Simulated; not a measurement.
# The nickel atom (triplet): density functionals in def2-TZVPD

Aim: run the nickel atom (triplet) with a set of functionals in one basis and compare levels, spin and time.

Computed with an electronic-structure code, Gaussian basis. Level: def2-TZVPD, all electrons in the functionals, frozen cores in the correlation of double hybrids and RPA.

The runs, in order: SPW92, PBE, BLYP, revPBE, r2SCAN, B97M-V, PBE0, B3LYP, r2SCANh, r2SCAN0, BHLYP, CAM-B3LYP, wB97X-V, wB97M-V, HSE06, B2PLYP, PBE-QIDH, RPA-PBE.

## Step 1: The atom

A free atom, in its lowest state of this spin that the program finds.

1 atom, charge 0, spin multiplicity 3.

No dispersion term is added; B97M-V, wB97X-V, wB97M-V hold VV10 nonlocal correlation. B3LYP takes the VWN-RPA correlation. HSE06 is the plane-wave form.

## Step 2: SPW92 (unrestricted)

File in.yaml:

```yaml
crystal:
  periodic: [false, false, false]
  atoms:
    - {symbol: Ni, position_ang: [0.000000, 0.000000, 0.000000]}
basis:
  gaussian: {orbitals: def2-TZVPD}
magnetization: {spin_polarized: true, initial_magnetization: 2}
hamiltonian: {xc: {name: SPW92}}
```

On the command line:

```sh
> dft run in.yaml --threads 1 --pin off --events-out ev --progress --plain --max-ram 2393MiB
```

The log of the run:

```text
Functional definition: SPW92
  name "SPW92"
  cite "Dirac, Proc. Camb. Phil. Soc. 26, 376 (1930) doi:10.1017/S0305004100016108"
  cite "Slater, Phys. Rev. 81, 385 (1951) doi:10.1103/PhysRev.81.385"
  cite "Perdew & Wang, Phys. Rev. B 45, 13244 (1992) doi:10.1103/PhysRevB.45.13244"
  exchange = slater_x
  correlation = pw_c
438 factors; their error is unknown
mean field evaluation 1: about -40965.2744 eV, gradient 4.9e1 eV
mean field evaluation 2: about -40479.8863 eV, gradient 3.2e2 eV
mean field evaluation 4: about -40962.2085 eV, gradient 5.2e1 eV
mean field evaluation 8: about -40969.5439 eV, gradient 5.5e0 eV
mean field evaluation 16: about -40969.5890 eV, gradient 3.4e-2 eV
mean field evaluation 32: about -40969.5907 eV, gradient 6.1e-5 eV
mean field evaluation 64: about -40969.5796 eV, gradient 8.5e-1 eV
mean field evaluation 96: about -40969.5853 eV, gradient 1.0e0 eV
mean field evaluation 128: about -40949.6209 eV, gradient 6.9e1 eV
mean field evaluation 160: about -40969.5907 eV, gradient 2.5e-5 eV
mean field evaluation 192: about -40969.5907 eV, gradient 9.5e-3 eV
mean field evaluation 224: about -40968.7308 eV, gradient 9.1e0 eV
mean field -40969.59069341 eV, -1505.6046877967 hartree, gradient 4.2e-6 eV, S^2 2.000099; 8 other end points of the search recorded, 0 dependent functions left out
reference -40969.59071750 eV, -1505.6046886821 hartree; 15, 13 occupied and 33, 35 virtual orbitals, 438 factors
Total energy: -40969.59071750 eV, -1505.6046886821 hartree
```

Run time: 6.5 s. Hardware: 1 thread of AMD EPYC 7R43, shared host.

From the report: ⟨S²⟩ of the determinant 2.000 (pure triplet: 2.00).

## Step 3: PBE (unrestricted)

Edit in.yaml of step 2 so:

```diff
@@ -7,2 +7,3 @@
 magnetization: {spin_polarized: true, initial_magnetization: 2}
-hamiltonian: {xc: {name: SPW92}}
+hamiltonian: {xc: {name: PBE}}
+output: {orbitals: {seedname: orbitals}}
```

The command is unchanged.

The log of the run (excerpt; [...] marks lines left out):

```text
Functional definition: PBE
  name "PBE"
  cite "Perdew, Burke & Ernzerhof, Phys. Rev. Lett. 77, 3865 (1996) doi:10.1103/PhysRevLett.77.3865"
  parent pbe
[...]
438 factors; their error is unknown
[...]
mean field -41035.82380784 eV, -1508.0387098577 hartree, gradient 2.3e-6 eV, S^2 2.000454; 9 other end points of the search recorded, 0 dependent functions left out
reference -41035.82383565 eV, -1508.0387108797 hartree; 15, 13 occupied and 33, 35 virtual orbitals, 438 factors
Total energy: -41035.82383565 eV, -1508.0387108797 hartree
```

Wall time 10 s (1 thread of AMD EPYC 7R43, shared host).

From the report: ⟨S²⟩ of the determinant 2.000 (pure triplet: 2.00).

## Step 4: BLYP (unrestricted)

Edit in.yaml of step 3 so:

```diff
@@ -7,3 +7,2 @@
 magnetization: {spin_polarized: true, initial_magnetization: 2}
-hamiltonian: {xc: {name: PBE}}
-output: {orbitals: {seedname: orbitals}}
+hamiltonian: {xc: {name: BLYP}}
```

Launched as before.

The log of the run (excerpt; [...] marks lines left out):

```text
Functional definition: BLYP
  name "BLYP"
  cite "Becke, Phys. Rev. A 38, 3098 (1988) doi:10.1103/PhysRevA.38.3098"
  cite "Lee, Yang & Parr, Phys. Rev. B 37, 785 (1988) doi:10.1103/PhysRevB.37.785"
[...]
438 factors; their error is unknown
[...]
mean field -41044.97234965 eV, -1508.3749125682 hartree, gradient 4.8e-6 eV, S^2 2.000560; 15 other end points of the search recorded, 0 dependent functions left out
reference -41044.97254019 eV, -1508.3749195703 hartree; 15, 13 occupied and 33, 35 virtual orbitals, 438 factors
Total energy: -41044.97254019 eV, -1508.3749195703 hartree
```

Wall time 18 s (1 thread of AMD EPYC 7R43, shared host).

From the report: ⟨S²⟩ of the determinant 2.001 (pure triplet: 2.00).

## Step 5: revPBE (unrestricted)

Edit in.yaml of step 4 so:

```diff
@@ -7,2 +7,2 @@
 magnetization: {spin_polarized: true, initial_magnetization: 2}
-hamiltonian: {xc: {name: BLYP}}
+hamiltonian: {xc: {name: revPBE}}
```

Launched as before.

The log of the run (excerpt; [...] marks lines left out):

```text
Functional definition: revPBE
  name "revPBE"
  cite "Zhang & Yang, Phys. Rev. Lett. 80, 890 (1998) doi:10.1103/PhysRevLett.80.890"
  cite "Perdew, Burke & Ernzerhof, Phys. Rev. Lett. 77, 3865 (1996) doi:10.1103/PhysRevLett.77.3865"
[...]
438 factors; their error is unknown
[...]
mean field -41039.82144769 eV, -1508.1856204125 hartree, gradient 1.0e-5 eV, S^2 2.000627; 14 other end points of the search recorded, 0 dependent functions left out
reference -41039.82148157 eV, -1508.1856216575 hartree; 15, 13 occupied and 33, 35 virtual orbitals, 438 factors
Total energy: -41039.82148157 eV, -1508.1856216575 hartree
```

It took 14 s on 1 thread of AMD EPYC 7R43, shared host.

From the report: ⟨S²⟩ of the determinant 2.001 (pure triplet: 2.00).

## Step 6: r2SCAN (unrestricted)

Edit in.yaml of step 5 so:

```diff
@@ -7,2 +7,2 @@
 magnetization: {spin_polarized: true, initial_magnetization: 2}
-hamiltonian: {xc: {name: revPBE}}
+hamiltonian: {xc: {name: r2SCAN}}
```

Launched as before.

The log of the run (excerpt; [...] marks lines left out):

```text
Functional definition: r2SCAN
  name "r2SCAN"
  cite "Furness, Kaplan, Ning, Perdew & Sun, J. Phys. Chem. Lett. 11, 8208 (2020) doi:10.1021/acs.jpclett.0c02405"
  cite "Furness, Kaplan, Ning, Perdew & Sun, J. Phys. Chem. Lett. 11, 9248 (2020) doi:10.1021/acs.jpclett.0c03077"
  parent r2scan
[...]
438 factors; their error is unknown
[...]
mean field -41041.72091700 eV, -1508.2554246223 hartree, gradient 3.9e-6 eV, S^2 2.003954; 22 other end points of the search recorded, 0 dependent functions left out
reference -41041.72093135 eV, -1508.2554251493 hartree; 15, 13 occupied and 33, 35 virtual orbitals, 438 factors
Total energy: -41041.72093135 eV, -1508.2554251493 hartree
```

Run time: 40 s. Hardware: 1 thread of AMD EPYC 7R43, shared host.

From the report: ⟨S²⟩ of the determinant 2.004 (pure triplet: 2.00).

## Step 7: B97M-V (unrestricted)

Edit in.yaml of step 6 so:

```diff
@@ -7,2 +7,2 @@
 magnetization: {spin_polarized: true, initial_magnetization: 2}
-hamiltonian: {xc: {name: r2SCAN}}
+hamiltonian: {xc: {name: B97M-V}}
```

Same command.

The log of the run (excerpt; [...] marks lines left out):

```text
Functional definition: B97M-V
  name "B97M-V"
  cite "Mardirossian & Head-Gordon, J. Chem. Phys. 142, 074111 (2015) doi:10.1063/1.4907719"
  cite "Becke, J. Chem. Phys. 107, 8554 (1997) doi:10.1063/1.475007"
  cite "Vydrov & Van Voorhis, J. Chem. Phys. 133, 244103 (2010) doi:10.1063/1.3521275"
  # Of w^i u^j: cxij and so on, Table III.
[...]
  gx(w, u) = cx00 + cx01*u + cx02*u^2 + (cx10 + cx11*u)*w
  gss(w, u) = css00 + css02*u^2 + css10*w + (css32*w^3 + css42*w^4)*u^2
  gos(w, u) = cos00 + cos01*u + cos03*u^3 + cos10*w + cos32*w^3*u^2
[...]
      + integral(e_c_pw_mod_opposite_spin*gos(b97_w_opposite, b97_u_opposite)) + vv10(b, c)
438 factors; their error is unknown
[...]
mean field -41033.54897758 eV, -1507.9551113877 hartree, gradient 9.8e-6 eV, S^2 2.003189; 8 other end points of the search recorded, 0 dependent functions left out
reference -41033.54901402 eV, -1507.9551127269 hartree; 15, 13 occupied and 33, 35 virtual orbitals, 438 factors
Total energy: -41033.54901402 eV, -1507.9551127269 hartree
```

It took 35 s on 1 thread of AMD EPYC 7R43, shared host.

From the report: ⟨S²⟩ of the determinant 2.003 (pure triplet: 2.00).

## Step 8: PBE0 (unrestricted)

Edit in.yaml of step 7 so:

```diff
@@ -7,2 +7,3 @@
 magnetization: {spin_polarized: true, initial_magnetization: 2}
-hamiltonian: {xc: {name: B97M-V}}
+hamiltonian: {xc: {name: PBE0}}
+output: {orbitals: {seedname: orbitals}}
```

Launched as before.

The log of the run (excerpt; [...] marks lines left out):

```text
Functional definition: PBE0
  name "PBE0"
  cite "Adamo & Barone, J. Chem. Phys. 110, 6158 (1999) doi:10.1063/1.478522"
  cite "Perdew, Burke & Ernzerhof, Phys. Rev. Lett. 77, 3865 (1996) doi:10.1103/PhysRevLett.77.3865"
  parent pbe
[...]
315 factors; integrals over basis functions are off by at most 1.2e-4 eV
[...]
mean field -41035.85022991 eV, -1508.0396808508 hartree, gradient 2.8e-6 eV, S^2 2.000308; 13 other end points of the search recorded, 0 dependent functions left out
reference -41035.85025215 eV, -1508.0396816683 hartree; 15, 13 occupied and 33, 35 virtual orbitals, 315 factors
Total energy: -41035.85025215 eV, -1508.0396816683 hartree
```

It took 10 s on 1 thread of AMD EPYC 7R43, shared host.

From the report: ⟨S²⟩ of the determinant 2.000 (pure triplet: 2.00).

## Step 9: B3LYP (unrestricted)

Edit in.yaml of step 8 so:

```diff
@@ -7,3 +7,2 @@
 magnetization: {spin_polarized: true, initial_magnetization: 2}
-hamiltonian: {xc: {name: PBE0}}
-output: {orbitals: {seedname: orbitals}}
+hamiltonian: {xc: {name: B3LYP}}
```

Same command.

The log of the run (excerpt; [...] marks lines left out):

```text
Functional definition: B3LYP
  name "B3LYP"
  cite "Stephens, Devlin, Chabalowski & Frisch, J. Phys. Chem. 98, 11623 (1994) doi:10.1021/j100096a001"
  cite "Becke, Phys. Rev. A 38, 3098 (1988) doi:10.1103/PhysRevA.38.3098"
  cite "Lee, Yang & Parr, Phys. Rev. B 37, 785 (1988) doi:10.1103/PhysRevB.37.785"
  cite "Vosko, Wilk & Nusair, Can. J. Phys. 58, 1200 (1980) doi:10.1139/p80-159"
[...]
315 factors; integrals over basis functions are off by at most 1.2e-4 eV
[...]
mean field -41043.68939467 eV, -1508.3277648424 hartree, gradient 1.6e-6 eV, S^2 2.000215; 8 other end points of the search recorded, 0 dependent functions left out
reference -41043.68954023 eV, -1508.3277701916 hartree; 15, 13 occupied and 33, 35 virtual orbitals, 315 factors
Total energy: -41043.68954023 eV, -1508.3277701916 hartree
```

It took 14 s on 1 thread of AMD EPYC 7R43, shared host.

From the report: ⟨S²⟩ of the determinant 2.000 (pure triplet: 2.00).

## Step 10: r2SCANh (unrestricted)

Edit in.yaml of step 9 so:

```diff
@@ -7,2 +7,2 @@
 magnetization: {spin_polarized: true, initial_magnetization: 2}
-hamiltonian: {xc: {name: B3LYP}}
+hamiltonian: {xc: {name: r2SCANh}}
```

Launched as before.

The log of the run (excerpt; [...] marks lines left out):

```text
Functional definition: r2SCANh
  name "r2SCANh"
  cite "Bursch, Neugebauer, Ehlert & Grimme, J. Chem. Phys. 156, 134105 (2022) doi:10.1063/5.0086040"
  cite "Furness, Kaplan, Ning, Perdew & Sun, J. Phys. Chem. Lett. 11, 8208 (2020) doi:10.1021/acs.jpclett.0c02405"
  cite "Furness, Kaplan, Ning, Perdew & Sun, J. Phys. Chem. Lett. 11, 9248 (2020) doi:10.1021/acs.jpclett.0c03077"
  parent r2scan
[...]
315 factors; integrals over basis functions are off by at most 1.2e-4 eV
[...]
mean field -41041.19546210 eV, -1508.2361145108 hartree, gradient 2.7e-6 eV, S^2 2.004009; 20 other end points of the search recorded, 0 dependent functions left out
reference -41041.19547545 eV, -1508.2361150012 hartree; 15, 13 occupied and 33, 35 virtual orbitals, 315 factors
Total energy: -41041.19547545 eV, -1508.2361150012 hartree
```

Wall time 42 s (1 thread of AMD EPYC 7R43, shared host).

From the report: ⟨S²⟩ of the determinant 2.004 (pure triplet: 2.00).

## Step 11: r2SCAN0 (unrestricted)

Edit in.yaml of step 10 so:

```diff
@@ -7,2 +7,2 @@
 magnetization: {spin_polarized: true, initial_magnetization: 2}
-hamiltonian: {xc: {name: r2SCANh}}
+hamiltonian: {xc: {name: r2SCAN0}}
```

The command is unchanged.

The log of the run (excerpt; [...] marks lines left out):

```text
Functional definition: r2SCAN0
  name "r2SCAN0"
  cite "Bursch, Neugebauer, Ehlert & Grimme, J. Chem. Phys. 156, 134105 (2022) doi:10.1063/5.0086040"
  cite "Furness, Kaplan, Ning, Perdew & Sun, J. Phys. Chem. Lett. 11, 8208 (2020) doi:10.1021/acs.jpclett.0c02405"
  cite "Furness, Kaplan, Ning, Perdew & Sun, J. Phys. Chem. Lett. 11, 9248 (2020) doi:10.1021/acs.jpclett.0c03077"
  parent r2scan
[...]
315 factors; integrals over basis functions are off by at most 1.2e-4 eV
[...]
mean field -41040.52109524 eV, -1508.2113319856 hartree, gradient 2.1e-6 eV, S^2 2.003730; 12 other end points of the search recorded, 0 dependent functions left out
reference -41040.52110654 eV, -1508.2113324010 hartree; 15, 13 occupied and 33, 35 virtual orbitals, 315 factors
Total energy: -41040.52110654 eV, -1508.2113324010 hartree
```

Run time: 20 s. Hardware: 1 thread of AMD EPYC 7R43, shared host.

From the report: ⟨S²⟩ of the determinant 2.004 (pure triplet: 2.00).

(Continued in part 2 of 2.)
